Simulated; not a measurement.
**Molecular dynamics of Cs3GaF6**

Input file:

```yaml
crystal:
  lattice:
    - [9.4478, 0.0, 0.0]
    - [0.0, 9.4478, 0.0]
    - [0.0, 0.0, 9.4478]
  atoms:
    - { symbol: Cs, position: [0.75, 0.75, 0.75] }
    - { symbol: Cs, position: [0.25, 0.25, 0.25] }
    - { symbol: Cs, position: [0.0, 0.0, 0.0] }
    - { symbol: Ga, position: [0.5, 0.5, 0.5] }
    - { symbol: F, position: [0.7035, 0.5, 0.5] }
    - { symbol: F, position: [0.5, 0.7035, 0.5] }
    - { symbol: F, position: [0.2965, 0.5, 0.5] }
    - { symbol: F, position: [0.5, 0.2965, 0.5] }
    - { symbol: F, position: [0.5, 0.5, 0.7035] }
    - { symbol: F, position: [0.5, 0.5, 0.2965] }
    - { symbol: Cs, position: [0.25, 0.25, 0.75] }
    - { symbol: Cs, position: [0.75, 0.75, 0.25] }
    - { symbol: Cs, position: [0.5, 0.5, 0.0] }
    - { symbol: Ga, position: [0.0, 0.0, 0.5] }
    - { symbol: F, position: [0.2035, 0.0, 0.5] }
    - { symbol: F, position: [0.0, 0.2035, 0.5] }
    - { symbol: F, position: [0.7965, 0.0, 0.5] }
    - { symbol: F, position: [0.0, 0.7965, 0.5] }
    - { symbol: F, position: [0.0, 0.0, 0.7035] }
    - { symbol: F, position: [0.0, 0.0, 0.2965] }
    - { symbol: Cs, position: [0.25, 0.75, 0.25] }
    - { symbol: Cs, position: [0.75, 0.25, 0.75] }
    - { symbol: Cs, position: [0.5, 0.0, 0.5] }
    - { symbol: Ga, position: [0.0, 0.5, 0.0] }
    - { symbol: F, position: [0.2035, 0.5, 0.0] }
    - { symbol: F, position: [0.0, 0.7035, 0.0] }
    - { symbol: F, position: [0.7965, 0.5, 0.0] }
    - { symbol: F, position: [0.0, 0.2965, 0.0] }
    - { symbol: F, position: [0.0, 0.5, 0.2035] }
    - { symbol: F, position: [0.0, 0.5, 0.7965] }
    - { symbol: Cs, position: [0.75, 0.25, 0.25] }
    - { symbol: Cs, position: [0.25, 0.75, 0.75] }
    - { symbol: Cs, position: [0.0, 0.5, 0.5] }
    - { symbol: Ga, position: [0.5, 0.0, 0.0] }
    - { symbol: F, position: [0.7035, 0.0, 0.0] }
    - { symbol: F, position: [0.5, 0.2035, 0.0] }
    - { symbol: F, position: [0.2965, 0.0, 0.0] }
    - { symbol: F, position: [0.5, 0.7965, 0.0] }
    - { symbol: F, position: [0.5, 0.0, 0.2035] }
    - { symbol: F, position: [0.5, 0.0, 0.7965] }
basis:
  ecutwfc: 420.0
kpoints:
  mp_grid: { grid: [1, 1, 1] }
hamiltonian:
  xc: pbe
scf:
  occupations: { method: fermi_dirac, width: 0.05 }
  lower_state_search: "off"
md:
  timestep: 2
  n_steps: 210
  ensemble: nvt_langevin
  temperature: 500.0
  initial_velocities: maxwell_boltzmann
  seed: 812189
  friction: 0.05
```

Command:

```bash
$ dft run input.yaml --threads 2 --pin off --max-ram 5120MiB --backend cpu --events-out ev --progress --plain --runs-dir out
```

It starts from a structure without forces on its atoms.

Output, in part (step lines):

```
md step     0: t =     0.00 fs  T =   487.5 K  F+E_penalty+E_count = -102626.11767693 eV  E_kin = 2.520570 eV  (8 SCF iters)
md step     1: t =     2.00 fs  T =   440.6 K  F+E_penalty+E_count = -102626.09472078 eV  E_kin = 2.277912 eV  (8 SCF iters)
md step     2: t =     4.00 fs  T =   541.8 K  F+E_penalty+E_count = -102626.02582626 eV  E_kin = 2.801127 eV  (8 SCF iters)
md step     3: t =     6.00 fs  T =   499.9 K  F+E_penalty+E_count = -102625.91395557 eV  E_kin = 2.584515 eV  (8 SCF iters)
md step     4: t =     8.00 fs  T =   459.1 K  F+E_penalty+E_count = -102625.76842167 eV  E_kin = 2.373973 eV  (8 SCF iters)
md step     5: t =    10.00 fs  T =   433.5 K  F+E_penalty+E_count = -102625.61868207 eV  E_kin = 2.241180 eV  (7 SCF iters)
md step     6: t =    12.00 fs  T =   479.9 K  F+E_penalty+E_count = -102625.47858152 eV  E_kin = 2.481446 eV  (7 SCF iters)
md step     7: t =    14.00 fs  T =   475.3 K  F+E_penalty+E_count = -102625.33447908 eV  E_kin = 2.457602 eV  (7 SCF iters)
[... lines left out ...]
```

The steps, from the saved trajectory:

```csv
time (fs),T (K),potential energy less start (eV)
0.0,488,0.000
14.0,475,0.783
28.0,412,1.416
42.0,543,1.449
56.0,494,1.173
70.0,461,1.328
84.0,508,1.634
98.0,585,1.974
112.0,452,2.047
126.0,508,2.167
140.0,643,2.186
154.0,510,2.271
168.0,566,2.025
182.0,546,1.825
196.0,455,2.176
210.0,439,2.383
224.0,439,2.241
238.0,413,2.048
252.0,414,2.148
266.0,657,2.051
280.0,549,2.040
294.0,536,2.354
308.0,484,2.444
322.0,567,2.014
336.0,611,2.055
350.0,399,2.357
364.0,526,2.402
378.0,615,2.239
392.0,553,2.304
406.0,474,1.958
420.0,551,1.833
```

The run went to its last step. A run of 0.42 ps of so small a system gives no equilibrium averages. Limits of this set-up: coarse k mesh.

Mean squared displacements from the first frame to the last, about the centre of mass: Cs 0.09 Å², Ga 0.06 Å², F 0.19 Å².

Last frame:

```xyz
40
Lattice="9.4478 0.0000 0.0000 0.0000 9.4478 0.0000 0.0000 0.0000 9.4478" Properties=species:S:1:pos:R:3
Cs 6.832 7.006 7.313
Cs 2.420 2.579 2.330
Cs 0.072 -0.103 0.018
Ga 4.643 4.715 4.896
F 6.552 5.211 4.699
F 4.348 6.611 4.741
F 2.814 4.565 5.037
F 4.989 2.921 5.056
F 4.664 4.789 6.871
F 4.728 4.557 2.990
Cs 2.557 2.476 7.096
Cs 7.018 7.110 2.457
Cs 4.984 4.796 0.035
Ga -0.036 -0.272 4.580
F 1.953 -0.501 4.695
F 0.020 1.665 4.365
F 7.447 -0.165 4.552
F -0.268 7.220 4.791
F -0.010 -0.084 6.548
F 0.321 -0.420 2.671
Cs 2.199 6.833 2.586
Cs 7.127 1.988 7.152
Cs 4.528 0.125 4.615
Ga -0.048 4.511 0.144
F 1.871 4.942 0.448
F -0.344 6.415 0.154
F 7.655 3.973 -0.088
F 0.513 2.617 0.091
F 0.004 4.492 2.076
F 0.353 4.679 7.674
Cs 7.008 2.729 2.550
Cs 2.082 7.329 6.844
Cs -0.200 4.495 4.851
Ga 4.911 0.139 0.098
F 6.872 -0.049 0.245
F 4.820 2.042 -0.081
F 3.133 0.118 -0.428
F 4.891 7.709 0.297
F 4.844 0.565 1.981
F 5.204 0.034 7.405
```

Time of the run: 20 min on 2 threads of Intel(R) Xeon(R) Platinum 8259CL CPU @ 2.50GHz (Skylake/Cascade Lake), with other jobs on the host, peak memory 1 GiB.
